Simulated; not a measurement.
**O: response to strain**

O is deformed so: x and y strained by +1.5 %, z held. What stress and forces result, by LAPW, PAW and all-electron datasets made for the crystal?

Program: an electronic-structure code. Level of theory: DFT PBE, scalar-relativistic. These are calculated values, not measurements.

2 further runs of the same task are left out: 2 that didn't finish.

### 1 The structure to begin with

The structure is orthorhombic, space group Fmmm (No. 69). The conventional cell has a = 2.957 Å, b = 4.215 Å, c = 6.690 Å, α = 90.00°, β = 90.00°, γ = 90.00°. Around O (site symmetry mm2) lie 1 O at 1.17 Å.

Coordinates:

```
CELL_PARAMETERS angstrom
0.00000 2.10755 3.34485
1.47835 0.00000 3.34485
1.47835 2.10755 0.00000
ATOMIC_POSITIONS crystal
O 0.08710 0.08710 0.91290
O 0.91290 0.91290 0.08710
```

Atoms are numbered in the order of the input: O1, O2.

### 2 After the deformation

Space group Fmmm before, Fmmm after.

### 3 LAPW, all electrons

input.yaml

```yaml
crystal:
  lattice:
    - [0.0, 2.13916325, 3.34485]
    - [1.50052525, 0.0, 3.34485]
    - [1.50052525, 2.13916325, 0.0]
  atoms:
    - { symbol: O, position: [0.0871, 0.0871, 0.9129] }
    - { symbol: O, position: [0.9129, 0.9129, 0.0871] }
kpoints:
  mp_grid: { grid: [12, 12, 12] }
scf:
  occupations: { method: fermi_dirac, width: 0.03 }
hamiltonian:
  xc: pbe
  pseudopotentials: { kind: all_electron, lapw: { basis_error: 0.001 } }
output:
  forces: true
  stress: true
  eigenvalues: true
```

What it wrote (excerpt; [...] marks lines left out):

```text
LAPW: plane waves up to 15.804 Å⁻¹, error target 1.0e-3 eV per atom; small_component_spin mean_spin; O in spheres of 0.583 Å, 8 of its electrons in bands, Dirac shells []
[...]
Pseudopotentials: kind: all_electron
Pseudopotential: O, LAPW, valence charge 8, Koelling and Harmon's equation, gaussian nucleus
Functional definition: PBE
[...]
Crystal: 2 atoms, lattice volume = 21.473 Å³
Basis set: ecut = 951.5996690044634 eV, 1437 PW (Γ), FFT grids on a1−a2, a2, a3, exchange–correlation at level 2
Bands: 12, of which v1, the nominal top of the filled ones, is band 8 counted from 1 (7 counted from 0)
Symmetry: 8 space group operations
Space group: Fmmm (ITA 69), of the structure as read, at distance tolerance 2.8e-5 Å
k-points: 280 of 1728
[...]
SCF iter   1: F=—  HF=-4091.603452 eV  |F-HF|=—  |Δ(HF+E_count)|=         —  Δρ=6.58e-2  dr2=5.16e-1  ethr=3.25e-3  ⟨swp⟩=2.1  Hψ=21616  notcnv=0
[...]
the basis was enlarged: its passes take 4.7 MiB over the memory plan, 1 of 1 planned eigensolver slots
[...]
SCF iter   7: F=-4091.354399 eV  HF=-4091.354399 eV  |F-HF|=5.60e-9  |Δ(HF+E_count)|=   1.38e-8  Δρ=8.05e-6  dr2=5.50e-9  ethr=1.30e-9  ⟨swp⟩=3.0  Hψ=7996  notcnv=0
[...]
SCF converged after 7 iterations
Free energy (F): -4091.354399 eV
[...]
E sigma→0 (E₀):  -4091.352374 eV
Entropy (-TS):   -0.004049 eV (-2.024 meV/atom)
Fermi energy:    3.504660 eV
[...]
--- Forces (eV/Å), atoms counted from 1 ---
  atom   1  O     -0.00000000     0.00000000     3.88819547
  atom   2  O      0.00000000     0.00000000    -3.88819547
[...]
--- Stress (GPa, compression-positive) ---
       -1.595748       0.000000       0.000000
        0.000000      -6.595161      -0.000000
        0.000000      -0.000000      43.866217
  P = ⅓ Tr σ = 11.8918 GPa (118.918 kbar)
--- Band table (eV; the first three rows and the last of 280) ---
  k-point 0: bands = ["-505.8460", "-505.8424", "-25.1198", "-10.5361", "-6.1492", "-3.1934", "-2.9072", "4.0171", "4.5673", "12.5839", "15.7943", "18.8784"]
[...]
```

It took 86 s on 1 thread, shared host.

In short: pressure 11.89 GPa; no gap; largest force 3.888 eV/Å.

### 4 PAW with frozen cores

input.yaml: that of step 3 with these lines changed.

```diff
@@ -14,3 +14,3 @@
   xc: pbe
-  pseudopotentials: { kind: all_electron, lapw: { basis_error: 0.001 } }
+  pseudopotentials: { kind: paw }
 output:
@@ -19 +19,2 @@
   eigenvalues: true
+  efg: { contact_densities: true }
```

What it wrote (excerpt; [...] marks lines left out):

```text
[...]
Pseudopotentials: kind: paw
Pseudopotential: O, paw, valence charge 6, recommended cutoff 420 eV (normal)
Functional definition: PBE
[...]
Crystal: 2 atoms, lattice volume = 21.473 Å³
Basis set: ecut = 420 eV, 417 PW (Γ), exchange–correlation on 54×50×36 points (8 copies of the dense FFT grid, shifted against one another)
Bands: 10, of which v1, the nominal top of the filled ones, is band 6 counted from 1 (5 counted from 0)
Symmetry: 8 space group operations
Space group: Fmmm (ITA 69), of the structure as read, at distance tolerance 2.8e-5 Å
k-points: 280 of 1728
[...]
SCF iter   1: F=—  HF=-1129.461852 eV  |F-HF|=—  |Δ(HF+E_count)|=         —  Δρ=1.90e-2  dr2=2.25e-2  ethr=1.77e-3  ⟨swp⟩=5.9  Hψ=17546  notcnv=0
[...]
SCF iter   6: F=-1129.457631 eV  HF=-1129.457631 eV  |F-HF|=1.72e-9  |Δ(HF+E_count)|=   6.47e-8  Δρ=4.73e-6  dr2=1.68e-9  ethr=4.58e-10  ⟨swp⟩=2.0  Hψ=9202  notcnv=0
[...]
Fermi energy:    3.421860 eV
[...]
--- Forces (eV/Å), atoms counted from 1 ---
  atom   1  O      0.00000000     0.00000000     3.82305839
  atom   2  O     -0.00000000     0.00000000    -3.82305839
[...]
--- Stress (GPa, compression-positive) ---
       -1.551021      -0.000000       0.000000
       -0.000000      -6.596928       0.000000
        0.000000       0.000000      43.403355
  P = ⅓ Tr σ = 11.7518 GPa (117.518 kbar)
--- PAW observables at the nuclei: V_zz in 10²¹ V/m², potentials from the cell's mean, atoms counted from 1 ---
  atom   1  O  V_zz =   +11.275175   η = 0.1067   by run symmetry: allowed
            electrostatic potential = -614.279725 V   contact ρ = 2163.868172 e/Å³
  atom   2  O  V_zz =   +11.275175   η = 0.1067   by run symmetry: allowed
            electrostatic potential = -614.279725 V   contact ρ = 2163.868172 e/Å³
--- Band table (eV; the first three rows and the last of 280) ---
  k-point 0: bands = ["-25.1995", "-10.6039", "-6.1902", "-3.2709", "-2.9862", "3.9349", "4.4818", "12.5225", "15.5901", "18.8271"]
[...]
```

Run time: 4 s. Hardware: 1 thread, shared host.

Read from it: pressure 11.75 GPa; no gap; largest force 3.823 eV/Å; Vzz O1 11.28 (η = 0.11) (10²¹ V/m²).

### 5 Datasets made for this crystal

input.yaml: that of step 4 with these lines changed.

```diff
@@ -14,3 +14,3 @@
   xc: pbe
-  pseudopotentials: { kind: paw }
+  pseudopotentials: { kind: all_electron, datasets: crystal }
 output:
```

What it wrote (excerpt; [...] marks lines left out):

```text
[...]
Pseudopotentials: kind: all_electron
Pseudopotential: O, paw, valence charge 6, recommended cutoff 1040 eV (normal), Koelling and Harmon's equation, gaussian nucleus
Functional definition: PBE
[...]
Crystal: 2 atoms, lattice volume = 21.473 Å³
Basis set: ecut = 1040 eV, 1621 PW (Γ), exchange–correlation on 90×80×60 points (8 copies of the dense FFT grid, shifted against one another)
Bands: 10, of which v1, the nominal top of the filled ones, is band 6 counted from 1 (5 counted from 0)
Symmetry: 8 space group operations
Space group: Fmmm (ITA 69), of the structure as read, at distance tolerance 2.8e-5 Å
k-points: 280 of 1728
[...]
SCF iter   1: F=—  HF=-4091.584904 eV  |F-HF|=—  |Δ(HF+E_count)|=         —  Δρ=8.71e-2  dr2=6.52e-1  ethr=6.17e-3  ⟨swp⟩=2.5  Hψ=17497  notcnv=0
[...]
--- Forces (eV/Å), atoms counted from 1 ---
  atom   1  O      0.00000000     0.00000000     3.88948163
  atom   2  O     -0.00000000     0.00000000    -3.88948163
[...]
--- Stress (GPa, compression-positive) ---
       -1.589811      -0.000000       0.000000
       -0.000000      -6.587622       0.000000
        0.000000       0.000000      43.872679
  P = ⅓ Tr σ = 11.8984 GPa (118.984 kbar)
--- PAW observables at the nuclei: V_zz in 10²¹ V/m², potentials from the cell's mean, atoms counted from 1 ---
  atom   1  O  V_zz =   +10.729095   η = 0.1124   by run symmetry: allowed
            electrostatic potential = -614.313652 V   contact ρ = 2164.375468 e/Å³
  atom   2  O  V_zz =   +10.729095   η = 0.1124   by run symmetry: allowed
            electrostatic potential = -614.313652 V   contact ρ = 2164.375468 e/Å³
--- Band table (eV; the first three rows and the last of 280) ---
  k-point 0: bands = ["-25.1198", "-10.5361", "-6.1492", "-3.1935", "-2.9073", "4.0170", "4.5672", "12.5837"]
[...]
```

Wall time 33 s (1 thread, shared host).

In short: pressure 11.90 GPa; no gap; largest force 3.889 eV/Å; Vzz O1 10.73 (η = 0.11) (10²¹ V/m²).

### 6 Side by side

Stress (GPa, compression positive):

| method | xx | yy | zz | yz | xz | xy |
| --- | --- | --- | --- | --- | --- | --- |
| LAPW | -1.60 | -6.60 | 43.87 | 0.00 | 0.00 | 0.00 |
| PAW | -1.55 | -6.60 | 43.40 | 0.00 | 0.00 | 0.00 |
| crystal datasets | -1.59 | -6.59 | 43.87 | 0.00 | 0.00 | 0.00 |

Forces (eV/Å):

| atom | LAPW x | LAPW y | LAPW z | PAW x | PAW y | PAW z | crystal datasets x | crystal datasets y | crystal datasets z |
| --- | --- | --- | --- | --- | --- | --- | --- | --- | --- |
| O1 | 0.000 | 0.000 | 3.888 | 0.000 | 0.000 | 3.823 | 0.000 | 0.000 | 3.889 |
| O2 | 0.000 | 0.000 | -3.888 | 0.000 | 0.000 | -3.823 | 0.000 | 0.000 | -3.889 |

| method | pressure (GPa) | largest force (eV/Å) | Vzz O1 (10²¹ V/m²) | SCF cycles, all passes | time |
| --- | --- | --- | --- | --- | --- |
| LAPW | 11.89 | 3.888 | – | 7 | 86 s |
| PAW | 11.75 | 3.823 | 11.28 | 6 | 4 s |
| crystal datasets | 11.90 | 3.889 | 10.73 | 7 | 33 s |

### 7 Results

| quantity | value |
| --- | --- |
| pressure | LAPW 11.89, PAW 11.75, crystal datasets 11.90 GPa |
| largest shear or deviatoric stress (LAPW) | 31.97 GPa |

In words: The largest part of the stress beyond the pressure is 31.97 GPa in size, in the zz component; the atoms are carried along and not relaxed. No run of the undeformed cell stands beside it, so the pressure holds what the given cell had before the change. PAW: stress within 0.46 GPa of LAPW, forces within 65 meV/Å. Crystal datasets: stress within 0.01 GPa of LAPW, forces within 1 meV/Å. Solid oxygen carries moments on its molecules; these runs leave spin out.
